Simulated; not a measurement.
# CH₄O₃Si: a spread of methods and bases

Aim: run CH₄O₃Si under a spread of inputs, and see what each costs and gives.

Computed with an electronic-structure code, Gaussian basis. Level: the settings change from run to run.

**1. The geometry**

The structure was relaxed beforehand with PBE0-D4 in a triple-zeta def2 set.

SMILES `O[Si]1(O)CO1`, 9 atoms, charge 0, spin multiplicity 1.

Atoms are counted from 1 here; the program's logs count them from 0.

Bond lengths: O1–Si2 1.619 Å, O1–H6 0.958 Å, Si2–O3 1.619 Å, Si2–C4 1.792 Å, Si2–O5 1.634 Å, O3–H7 0.958 Å, C4–O5 1.522 Å, C4–H8 1.089 Å, C4–H9 1.089 Å. Angles: Si2–O1–H6 116.7°, O1–Si2–O3 103.9°, O1–Si2–C4 125.9°, O1–Si2–O5 120.5°, O3–Si2–C4 125.8°, O3–Si2–O5 120.6°, C4–Si2–O5 52.5°, Si2–O3–H7 116.8°, Si2–C4–O5 58.4°, Si2–C4–H8 123.5°, Si2–C4–H9 123.5°, O5–C4–H8 111.6°, O5–C4–H9 111.6°, H8–C4–H9 112.0°, Si2–O5–C4 69.1°.

**2. PBE-QIDH/pcseg-2**

Set apart from the defaults: the search for lower states set to full.

Contents of in.yaml:

```yaml
crystal:
  periodic: [false, false, false]
  atoms:
    - {symbol: O, position_ang: [-0.867042, 0.308479, -1.725141]}
    - {symbol: Si, position_ang: [0.136662, 0.113299, -0.469694]}
    - {symbol: O, position_ang: [1.586385, -0.095020, -1.160015]}
    - {symbol: C, position_ang: [-0.329740, -0.425391, 1.175030]}
    - {symbol: O, position_ang: [-0.022295, 1.034071, 0.870333]}
    - {symbol: H, position_ang: [-1.770707, 0.553720, -1.520769]}
    - {symbol: H, position_ang: [2.342400, -0.135257, -0.572369]}
    - {symbol: H, position_ang: [0.375102, -0.841317, 1.892808]}
    - {symbol: H, position_ang: [-1.362264, -0.558887, 1.492816]}
basis:
  gaussian: {orbitals: pcseg-2}
hamiltonian: {xc: {name: PBE-QIDH}}
scf: {lower_state_search: full}
```

Run with:

```
$ dft run in.yaml --threads 2 --pin off --events-out ev --progress --plain --max-ram 4352MiB
```

Standard output:

```text
Functional definition: PBE-QIDH
  name "PBE-QIDH"
  cite "Brémond, Sancho-García, Pérez-Jiménez & Adamo, J. Chem. Phys. 141, 031101 (2014) doi:10.1063/1.4890314"
  cite "Perdew, Burke & Ernzerhof, Phys. Rev. Lett. 77, 3865 (1996) doi:10.1103/PhysRevLett.77.3865"
  parameter a = 3^(-1/3)
  parameter c = 1/3
  exchange = (1 - a)*pbe_x + a*exact_x
  correlation = (1 - c)*pbe_c + c*(mp2_os + mp2_ss)
1269 factors; integrals over basis functions are off by at most 1.1e-3 eV
mean field evaluation 1: about -15095.4729 eV, gradient 6.2e1 eV
mean field evaluation 2: about -15095.6397 eV, gradient 6.3e1 eV
mean field evaluation 4: about -15102.0334 eV, gradient 5.0e0 eV
mean field evaluation 8: about -15102.1080 eV, gradient 6.1e-1 eV
mean field evaluation 16: about -15102.1086 eV, gradient 1.8e-4 eV
mean field -15102.10859247 eV, -554.9922541964 hartree, gradient 5.5e-6 eV, S^2 0.000000; 0 other end points of the search recorded, 0 dependent functions left out
9 core orbitals not correlated: weight in the atoms' cores, before any rotation towards them, 1.000 or more for the frozen orbitals, at most 0.000 for the correlated occupied ones
reference -15102.10860423 eV, -554.9922546286 hartree; 15, 15 occupied and 186, 186 virtual orbitals, 1269 factors
second order -29.80851409 eV of doubles, -0.00000000 eV of singles
Total energy: -15112.04477559 eV, -555.3574021913 hartree
```

It took 7.5 s on 2 threads of Arm Neoverse V1, shared host; peak memory 0.46 GiB.

**3. LC-wPBE/def2-mTZVPP**

Set apart from the defaults: multiplicity 3, atoms shaken by 0.03 Å, density fitting with cc-pVTZ-jkfit.

Contents of in.yaml:

```yaml
crystal:
  periodic: [false, false, false]
  atoms:
    - {symbol: O, position_ang: [-0.863394, 0.308753, -1.785670]}
    - {symbol: Si, position_ang: [0.162773, 0.077389, -0.503376]}
    - {symbol: O, position_ang: [1.605149, -0.128162, -1.202247]}
    - {symbol: C, position_ang: [-0.299263, -0.456345, 1.169519]}
    - {symbol: O, position_ang: [0.039993, 1.039071, 0.867224]}
    - {symbol: H, position_ang: [-1.762414, 0.504105, -1.546570]}
    - {symbol: H, position_ang: [2.310918, -0.117618, -0.588469]}
    - {symbol: H, position_ang: [0.355833, -0.866567, 1.844671]}
    - {symbol: H, position_ang: [-1.437888, -0.512709, 1.471163]}
basis:
  gaussian: {orbitals: def2-mTZVPP, fitting: {mean_field: cc-pVTZ-jkfit}}
magnetization: {spin_polarized: true, initial_magnetization: 2}
hamiltonian: {xc: {name: LC-wPBE}}
output: {forces: true}
```

The command is unchanged.

Standard output, shortened:

```text
Functional definition: LC-wPBE
  name "LC-wPBE"
  cite "Vydrov & Scuseria, J. Chem. Phys. 125, 234109 (2006) doi:10.1063/1.2409292"
  cite "Heyd & Scuseria, J. Chem. Phys. 120, 7274 (2004) doi:10.1063/1.1668634"
  cite "Ernzerhof & Perdew, J. Chem. Phys. 109, 3313 (1998) doi:10.1063/1.476928"
  cite "Perdew, Burke & Ernzerhof, Phys. Rev. Lett. 77, 3865 (1996) doi:10.1103/PhysRevLett.77.3865"
  parent pbe
[...]
557 factors; integrals over basis functions are off by at most 2.5e-1 eV
557 factors; integrals over basis functions are off by at most 1.0e-4 eV
[...]
mean field -15112.75461421 eV, -555.3834882793 hartree, gradient 2.0e-5 eV, S^2 2.009917; 4 other end points of the search recorded, 0 dependent functions left out
[...]
reference -15112.75461422 eV, -555.3834882795 hartree; 25, 23 occupied and 113, 115 virtual orbitals, 557 factors
Total energy: -15112.75461422 eV, -555.3834882795 hartree
Atom 0 at    -0.863394     0.308753    -1.785670 Å, force     0.793743    -0.117412     0.233569 eV/Å
Atom 1 at     0.162773     0.077389    -0.503376 Å, force     0.538436     2.812347    -5.295365 eV/Å
Atom 2 at     1.605149    -0.128162    -1.202247 Å, force    -0.380573     0.025004    -1.233175 eV/Å
Atom 3 at    -0.299263    -0.456345     1.169519 Å, force    -6.102123    -0.647104     6.634523 eV/Å
Atom 4 at     0.039993     1.039071     0.867224 Å, force     0.259692    -0.969497    -1.628582 eV/Å
Atom 5 at    -1.762414     0.504105    -1.546570 Å, force    -0.713587     0.204366     0.079484 eV/Å
Atom 6 at     2.310918    -0.117618    -0.588469 Å, force     1.493601     0.013277     0.931544 eV/Å
Atom 7 at     0.355833    -0.866567     1.844671 Å, force     1.771387    -1.228691     1.266926 eV/Å
Atom 8 at    -1.437888    -0.512709     1.471163 Å, force     2.339424    -0.092290    -0.988925 eV/Å
Dipole moment:    -0.121521    -0.241073     0.351987 e Å
```

It took 10 s on 2 threads of Arm Neoverse V1, shared host.

Largest force 9.037 eV/Å, dipole 2.13 D, ⟨S²⟩ 2.010.

**4. BLYP/def2-SVP**

Options: atoms shaken by 0.03 Å.

Contents of in.yaml:

```yaml
crystal:
  periodic: [false, false, false]
  atoms:
    - {symbol: O, position_ang: [-0.843445, 0.291386, -1.754633]}
    - {symbol: Si, position_ang: [0.173304, 0.093924, -0.455714]}
    - {symbol: O, position_ang: [1.621360, -0.089862, -1.130652]}
    - {symbol: C, position_ang: [-0.283892, -0.470100, 1.117031]}
    - {symbol: O, position_ang: [-0.024339, 1.020600, 0.872310]}
    - {symbol: H, position_ang: [-1.835019, 0.546215, -1.604380]}
    - {symbol: H, position_ang: [2.400142, -0.108200, -0.585474]}
    - {symbol: H, position_ang: [0.370078, -0.843505, 1.911192]}
    - {symbol: H, position_ang: [-1.343809, -0.549644, 1.472444]}
basis:
  gaussian: {orbitals: def2-SVP}
hamiltonian: {xc: {name: BLYP}}
output: {forces: true}
```

Launched as before.

Standard output, shortened:

```text
Functional definition: BLYP
  name "BLYP"
  cite "Becke, Phys. Rev. A 38, 3098 (1988) doi:10.1103/PhysRevA.38.3098"
  cite "Lee, Yang & Parr, Phys. Rev. B 37, 785 (1988) doi:10.1103/PhysRevB.37.785"
[...]
1015 factors; their error is unknown
[...]
mean field -15112.46747482 eV, -555.3729361014 hartree, gradient 3.4e-5 eV, S^2 0.000000; 0 other end points of the search recorded, 0 dependent functions left out
[...]
reference -15112.46775408 eV, -555.3729463640 hartree; 24, 24 occupied and 70, 70 virtual orbitals, 1015 factors
Total energy: -15112.46775408 eV, -555.3729463640 hartree
Atom 0 at    -0.843445     0.291386    -1.754633 Å, force    -2.177484     0.489104     0.090089 eV/Å
Atom 1 at     0.173304     0.093924    -0.455714 Å, force    -0.886797     0.437757    -2.542464 eV/Å
Atom 2 at     1.621360    -0.089862    -1.130652 Å, force     0.559808    -0.185485    -1.462803 eV/Å
Atom 3 at    -0.283892    -0.470100     1.117031 Å, force    -1.695210    -0.535998     2.680765 eV/Å
Atom 4 at    -0.024339     1.020600     0.872310 Å, force     0.198993     1.225467     0.785364 eV/Å
Atom 5 at    -1.835019     0.546215    -1.604380 Å, force     2.464510    -0.625963    -0.116069 eV/Å
Atom 6 at     2.400142    -0.108200    -0.585474 Å, force     0.869929    -0.023678     0.664824 eV/Å
Atom 7 at     0.370078    -0.843505     1.911192 Å, force     0.400139    -0.365474     0.169755 eV/Å
Atom 8 at    -1.343809    -0.549644     1.472444 Å, force     0.266112    -0.415730    -0.269462 eV/Å
Dipole moment:    -0.046620    -0.229957     0.140715 e Å
```

Run time: 1.6 s. Hardware: 2 threads of Arm Neoverse V1, shared host.

Largest force 3.217 eV/Å, dipole 1.31 D.

**5. SPW92/6-31++G****

This run has atoms shaken by 0.08 Å.

Contents of in.yaml:

```yaml
crystal:
  periodic: [false, false, false]
  atoms:
    - {symbol: O, position_ang: [-0.854094, 0.243122, -1.795551]}
    - {symbol: Si, position_ang: [0.237984, 0.217621, -0.426740]}
    - {symbol: O, position_ang: [1.579664, -0.096102, -1.200378]}
    - {symbol: C, position_ang: [-0.309661, -0.500523, 1.188539]}
    - {symbol: O, position_ang: [-0.049049, 1.157377, 0.924763]}
    - {symbol: H, position_ang: [-1.743796, 0.560197, -1.522324]}
    - {symbol: H, position_ang: [2.340524, -0.178248, -0.574014]}
    - {symbol: H, position_ang: [0.474843, -0.849889, 1.905703]}
    - {symbol: H, position_ang: [-1.435676, -0.624944, 1.504749]}
basis:
  gaussian: {orbitals: "6-31++G**"}
hamiltonian: {xc: {name: SPW92}}
```

Same command.

Standard output:

```text
Functional definition: SPW92
  name "SPW92"
  cite "Dirac, Proc. Camb. Phil. Soc. 26, 376 (1930) doi:10.1017/S0305004100016108"
  cite "Slater, Phys. Rev. 81, 385 (1951) doi:10.1103/PhysRev.81.385"
  cite "Perdew & Wang, Phys. Rev. B 45, 13244 (1992) doi:10.1103/PhysRevB.45.13244"
  exchange = slater_x
  correlation = pw_c
1137 factors; their error is unknown
mean field evaluation 1: about -15019.8474 eV, gradient 9.5e1 eV
mean field evaluation 2: about -14960.5844 eV, gradient 1.9e2 eV
mean field evaluation 4: about -15035.8715 eV, gradient 2.3e1 eV
mean field evaluation 8: about -15036.9472 eV, gradient 3.2e-1 eV
mean field evaluation 16: about -15036.8935 eV, gradient 2.0e-4 eV
mean field -15036.89347188 eV, -552.5956427193 hartree, gradient 5.0e-5 eV, S^2 0.000000; 0 other end points of the search recorded, 0 dependent functions left out
reference -15036.89355322 eV, -552.5956457083 hartree; 24, 24 occupied and 99, 99 virtual orbitals, 1137 factors
Total energy: -15036.89355322 eV, -552.5956457083 hartree
```

Wall time 1.2 s (2 threads of Arm Neoverse V1, shared host).

**6. B2GP-PLYP/def2-TZVPP**

Set apart from the defaults: charge +1, multiplicity 2.

Contents of in.yaml:

```yaml
crystal:
  periodic: [false, false, false]
  atoms:
    - {symbol: O, position_ang: [-0.867042, 0.308479, -1.725141]}
    - {symbol: Si, position_ang: [0.136662, 0.113299, -0.469694]}
    - {symbol: O, position_ang: [1.586385, -0.095020, -1.160015]}
    - {symbol: C, position_ang: [-0.329740, -0.425391, 1.175030]}
    - {symbol: O, position_ang: [-0.022295, 1.034071, 0.870333]}
    - {symbol: H, position_ang: [-1.770707, 0.553720, -1.520769]}
    - {symbol: H, position_ang: [2.342400, -0.135257, -0.572369]}
    - {symbol: H, position_ang: [0.375102, -0.841317, 1.892808]}
    - {symbol: H, position_ang: [-1.362264, -0.558887, 1.492816]}
basis:
  gaussian: {orbitals: def2-TZVPP}
total_charge: 1
magnetization: {spin_polarized: true, initial_magnetization: 1}
hamiltonian: {xc: {name: B2GP-PLYP}}
output: {forces: true}
```

Launched as before.

Standard output, shortened:

```text
Functional definition: B2GP-PLYP
  name "B2GP-PLYP"
  cite "Karton, Tarnopolsky, Lamère, Schatz & Martin, J. Phys. Chem. A 112, 12868 (2008) doi:10.1021/jp801805p"
  cite "Becke, Phys. Rev. A 38, 3098 (1988) doi:10.1103/PhysRevA.38.3098"
  cite "Lee, Yang & Parr, Phys. Rev. B 37, 785 (1988) doi:10.1103/PhysRevB.37.785"
[...]
1356 factors; integrals over basis functions are off by at most 9.3e-4 eV
[...]
mean field -15095.56344690 eV, -554.7517245332 hartree, gradient 8.5e-6 eV, S^2 0.764988; 2 other end points of the search recorded, 0 dependent functions left out
9 core orbitals not correlated: weight in the atoms' cores, before any rotation towards them, 1.000 or more for the frozen orbitals, at most 0.000 for the correlated occupied ones
reference -15095.56355682 eV, -554.7517285725 hartree; 15, 14 occupied and 198, 199 virtual orbitals, 1356 factors
second order -30.13818976 eV of doubles, -0.00000000 eV of singles
[...]
Total energy: -15106.41330513 eV, -555.1504494688 hartree
Atom 0 at    -0.867042     0.308479    -1.725141 Å, force     0.483782    -0.537109     1.563162 eV/Å
Atom 1 at     0.136662     0.113299    -0.469694 Å, force     1.877623     2.103029    -6.681728 eV/Å
Atom 2 at     1.586385    -0.095020    -1.160015 Å, force    -1.241510    -0.258962     1.168740 eV/Å
Atom 3 at    -0.329740    -0.425391     1.175030 Å, force    -0.773935     2.237652     4.941547 eV/Å
Atom 4 at    -0.022295     1.034071     0.870333 Å, force    -0.655138    -2.977870     0.750103 eV/Å
Atom 5 at    -1.770707     0.553720    -1.520769 Å, force    -0.350929     0.089219    -0.269264 eV/Å
Atom 6 at     2.342400    -0.135257    -0.572369 Å, force     0.442829    -0.039272    -0.088371 eV/Å
Atom 7 at     0.375102    -0.841317     1.892808 Å, force     0.338951    -0.345710    -0.639262 eV/Å
Atom 8 at    -1.362264    -0.558887     1.492816 Å, force    -0.121672    -0.270977    -0.744927 eV/Å
Dipole moment:    -0.256469    -0.413575     0.825201 e Å
```

Wall time 49 s (2 threads of Arm Neoverse V1, shared host); peak memory 1.1 GiB.

Largest force 7.252 eV/Å, ⟨S²⟩ 0.765.

[end of part 1 of 2]
